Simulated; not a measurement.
**AlSnH₅ (SMILES [AlH2][SnH3]): a relaxation**

Aim: see where a relaxation from this start ends.

The runs use an electronic-structure code, Gaussian basis; PBE-D4/def2-SVP.

## 1. The system as given

The start, displaced at random: SMILES `[AlH2][SnH3]`, 7 atoms, charge 0, spin multiplicity 1.

Atoms are counted from 1 here; the program's logs count them from 0.

Angles: Sn2–Al1–H4 123.4°, Al1–Sn2–H5 102.3°, Al1–Sn2–H6 124.2°, Al1–Sn2–H7 127.1°, H5–Sn2–H6 98.9°, H5–Sn2–H7 93.9°, H6–Sn2–H7 101.9°.

Geometry (Å):

```mol
AlH5Sn
  3D, bonds by distance, orders not assigned

  7  5  0  0  0  0  0  0  0  0999 V2000
   -0.5696   -1.4956   -0.0272 Al  0  0
    0.3667    1.0337    0.1488 Sn  0  0
   -0.0987   -2.6006    1.2863 H   0  0
   -1.0751   -2.0430   -1.1951 H   0  0
   -0.0313    1.6806   -1.3980 H   0  0
   -0.3045    2.2103    1.0987 H   0  0
    1.9958    1.5351    0.0686 H   0  0
  1  2  8  0
  1  4  8  0
  2  5  8  0
  2  6  8  0
  2  7  8  0
M  END
```

## 2. The relaxation

run/in.yaml

```yaml
crystal:
  periodic: [false, false, false]
  atoms:
    - {symbol: Al, position_ang: [-0.569632, -1.495600, -0.027168]}
    - {symbol: Sn, position_ang: [0.366700, 1.033744, 0.148808]}
    - {symbol: H, position_ang: [-0.098681, -2.600623, 1.286273]}
    - {symbol: H, position_ang: [-1.075103, -2.042999, -1.195096]}
    - {symbol: H, position_ang: [-0.031331, 1.680629, -1.397987]}
    - {symbol: H, position_ang: [-0.304534, 2.210332, 1.098745]}
    - {symbol: H, position_ang: [1.995789, 1.535103, 0.068620]}
basis:
  gaussian: {orbitals: def2-SVP}
hamiltonian: {xc: pbe, dispersion: d4}
relax: {f_tol: 0.2, max_steps: 30, max_displacement: 0.2}
```

The run is started by

```sh
> dft run in.yaml --threads 2 --pin off --events-out ev --progress --plain --max-ram 3481MiB
```

Standard output (excerpt; [...] marks lines left out):

```text
Functional definition: PBE
  name "PBE"
  cite "Perdew, Burke & Ernzerhof, Phys. Rev. Lett. 77, 3865 (1996) doi:10.1103/PhysRevLett.77.3865"
  parent pbe
[...]
774 factors; their error is unknown
[...]
mean field -12501.34249012 eV, -459.4158627976 hartree, gradient 5.2e-5 eV, S^2 0.000000; 0 other end points of the search recorded, 0 dependent functions left out
[...]
reference -12501.34253488 eV, -459.4158644426 hartree; 20, 20 occupied and 49, 49 virtual orbitals, 774 factors
relax step   1: F+E_penalty+E_count = -12501.45114136 eV  Δ(F+E_penalty+E_count) = +0.000e0 eV  max|allowed force component| = 4.833e0 eV/Å  Δτ_max = 0.0000 Å  (22 SCF iters, accepted)
[...]
relax step   2: F+E_penalty+E_count = -12502.19451025 eV  Δ(F+E_penalty+E_count) = -7.434e-1 eV  max|allowed force component| = 1.096e0 eV/Å  Δτ_max = 0.1990 Å  (24 SCF iters, accepted)
[...]
relax step   3: F+E_penalty+E_count = -12502.29695379 eV  Δ(F+E_penalty+E_count) = -1.024e-1 eV  max|allowed force component| = 1.557e-1 eV/Å  Δτ_max = 0.1488 Å  (23 SCF iters, accepted)
774 factors; their error is unknown
[...]
mean field -12502.18913566 eV, -459.4469764475 hartree, gradient 8.1e-6 eV, S^2 0.000000; 1 other end points of the search recorded, 0 dependent functions left out
[...]
reference -12502.18918129 eV, -459.4469781242 hartree; 20, 20 occupied and 49, 49 virtual orbitals, 774 factors
Total energy: -12502.29699942 eV, -459.4509403674 hartree
Atom 0 at    -0.392795    -1.455881     0.050948 Å, force     0.039907    -0.025451     0.039225 eV/Å
Atom 1 at     0.348540     1.118378    -0.020003 Å, force    -0.064214    -0.155678    -0.024280 eV/Å
Atom 2 at    -0.097630    -2.434758     1.283044 Å, force     0.051460     0.065187     0.098078 eV/Å
Atom 3 at    -1.149234    -2.121189    -1.185618 Å, force    -0.069120     0.022653    -0.137191 eV/Å
Atom 4 at    -0.085040     1.838568    -1.532961 Å, force     0.018524     0.048573    -0.008340 eV/Å
Atom 5 at    -0.399593     2.066579     1.219404 Å, force     0.004588     0.021008     0.024492 eV/Å
Atom 6 at     2.058961     1.308889     0.167380 Å, force     0.018855     0.023708     0.008016 eV/Å
Dipole moment:    -0.022842    -0.075252     0.019763 e Å
```

It took 3.8 s on 2 threads of Arm Neoverse V1, shared host; peak memory 0.12 GiB.

Step by step:

```
step  energy from step 1 (eV)  largest force component (eV/Å)
   1                   0.0000                          4.8330
   2                  -0.7434                          1.0955
   3                  -0.8458                          0.1557
```

Close pairs (by a distance rule), those that changed most:

```
   bond  before (Å)  after (Å)  change (Å)
 Al1–H4       1.385      1.595      +0.210
 Al1–H3       1.780      1.601      -0.179
 Sn2–H6       1.654      1.731      +0.076
 Sn2–H7       1.706      1.731      +0.025
Al1–Sn2       2.703      2.680      -0.023
 Sn2–H5       1.723      1.731      +0.008
```

## 3. Outcome

| quantity | value |
| --- | --- |
| steps | 3 |
| energy change | -0.846 eV |
| last largest force | 0.1557 eV/Å |
| RMSD from the start | 0.196 Å |

**Reading.** It converged in 3 steps at a force tolerance of 0.2 eV/Å. So loose a tolerance leaves the structure only roughly relaxed.
